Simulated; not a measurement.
# ScAsS: from a guess to a relaxed structure, part 2 of 3

The task: take a trial cell of ScAsS to zero force and stress.

DFT PBE, scalar-relativistic, plane waves, PAW. The steps go on from the part before.

## (4) Coarse relaxation, continued

The end of the coarse run is made exact in the group found at a tolerance of 0.06 Å and reduced to its primitive cell.

File input.yaml:

```yaml
crystal:
  lattice:
    - [3.4973856564, 0.0, 0.0]
    - [-1.7486928282, 3.0288248253, 0.0]
    - [0.0, 0.0, 6.4726818611]
  atoms:
    - { symbol: Sc, position: [0.6666666667, 0.3333333333, 0.3712881762] }
    - { symbol: As, position: [0.0, 0.0, 0.0434913718] }
    - { symbol: S, position: [0.3333333333, 0.6666666667, 0.585220462] }
basis:
  ecutwfc: 420
kpoints:
  mp_grid: { grid: [6, 6, 4] }
hamiltonian:
  xc: pbe
scf:
  occupations: { method: gaussian, width: 0.1 }
  lower_state_search: "off"
output:
  forces: true
  stress: true
  eigenvalues: true
relax:
  adjacent_minimum: "off"
  f_tol: 0.04
  max_steps: 70
  cell: { stress_tol: 0.4 }
```

The run is started by

```
$ dft run input.yaml --threads 1 --pin off --max-ram 2560MiB --backend cpu --events-out ev --progress --plain --runs-dir out
```

Standard output, cut to the lines that bear on the results:

```text
[...]
relax step   3: F+E_penalty+E_count = -7896.42032805 eV  Δ(F+E_penalty+E_count) = +3.477e-5 eV  max|allowed force component| = 1.898e-2 eV/Å  Δτ_max = 0.0000 Å  P = -0.108 GPa  Ω = 68.315 Å³  stress off target by 1.98e-1 GPa  SCF on the basis re-selected at this cell (its energy is not [...]
SCF converged after 5 iterations
Free energy (F): -7896.420328 eV
[...]
E sigma→0 (E₀):  -7896.412329 eV
[...]
  cell:  # Å, volume = 68.3150 Å³
    - [3.490008272288457, -2.7301805729956738e-19, -8.88504878604356e-19]
    - [-1.7450041361442286, 3.022435823219643, 4.442524393021749e-19]
    - [-1.6443738198251991e-18, -7.309741317347533e-33, 6.476381795396473]
  atoms:
    - { symbol: Sc, position: [0.6666666666666666, 0.3333333333333333, 0.37283799785687605] }
    - { symbol: As, position: [-1.2084322120791762e-18, -9.643983780774323e-34, 0.0395389934696587] }
    - { symbol: S, position: [0.3333333333333333, 0.6666666666666666, 0.5876230186734654] }
```

It took 21 s on 1 thread of Intel Xeon at 2.50GHz (Skylake/Cascade Lake), shared host; peak memory 0.41 GiB.

## (5) Spin check on a coarse mesh

File input.yaml:

```yaml
crystal:
  lattice:
    - [3.4900082723, 0.0, 0.0]
    - [-1.7450041361, 3.0224358232, 0.0]
    - [0.0, 0.0, 6.4763817954]
  atoms:
    - { symbol: Sc, position: [0.6666666667, 0.3333333333, 0.3728379979], spin: 1.0 }
    - { symbol: As, position: [0.0, 0.0, 0.0395389935] }
    - { symbol: S, position: [0.3333333333, 0.6666666667, 0.5876230187] }
basis:
  ecutwfc: 420
kpoints:
  mp_grid: { grid: [6, 6, 4] }
hamiltonian:
  xc: pbe
scf:
  occupations: { method: gaussian, width: 0.1 }
  lower_state_search: "off"
output:
  forces: true
  stress: true
  eigenvalues: true
  populations: true
magnetization:
  spin_polarized: true
```

The run is started by

```
$ dft run input.yaml --threads 1 --pin off --max-ram 2560MiB --backend cpu --events-out ev --progress --plain --runs-dir out
```

Standard output, cut to the lines that bear on the results:

```text
[...]
SCF converged after 17 iterations
Magnetization: 0.0000 μB (16.0000 up, 16.0000 down)
Absolute magnetization: 0.0000 μB (∫|ρ↑−ρ↓|, with the PAW one-centre terms)
Spin contamination: 0.0000 ħ² per cell (⟨S²⟩ above its minimum at these occupations)
Per-site moments (μB) at R_I (Å): [(-7.037297093383272e-9, 1.0099948133906915), (9.499176199731624e-7, 1.218061858533997), (-9.398495486575538e-8, 1.0099948133906915)]
[...]
       -0.063885      -0.000000       0.000000
       -0.000000      -0.063885      -0.000000
        0.000000      -0.000000      -0.197551
  P = ⅓ Tr σ = -0.1084 GPa (-1.084 kbar)
--- Band table (eV; the first three rows and the last of 48) ---
[... band rows left out ...]
[...]
--- Löwdin populations: 3 sites ---
  site symbol       q [e]    m [muB]
     0     Sc     10.3264     0.0000
     1     As     15.1914     0.0000
     2      S      6.3509    -0.0000
  spilling = 0.004105 (of n_electrons = 32.000000)
```

Wall time 27 s (1 thread of Intel Xeon at 2.50GHz (Skylake/Cascade Lake), shared host); peak memory 0.42 GiB.

Site by site:

```tsv
atom	Löwdin electrons
Sc1	10.33
As2	15.19
S3	6.35
```

The same cell is solved with trial moments on Sc. The largest site moment that stays is 0.00 μB and the cell's total 0.00 μB. The workflow keeps spin only above 0.25 μB on a site, so the next run goes without spin.

[end of part 2 of 3]
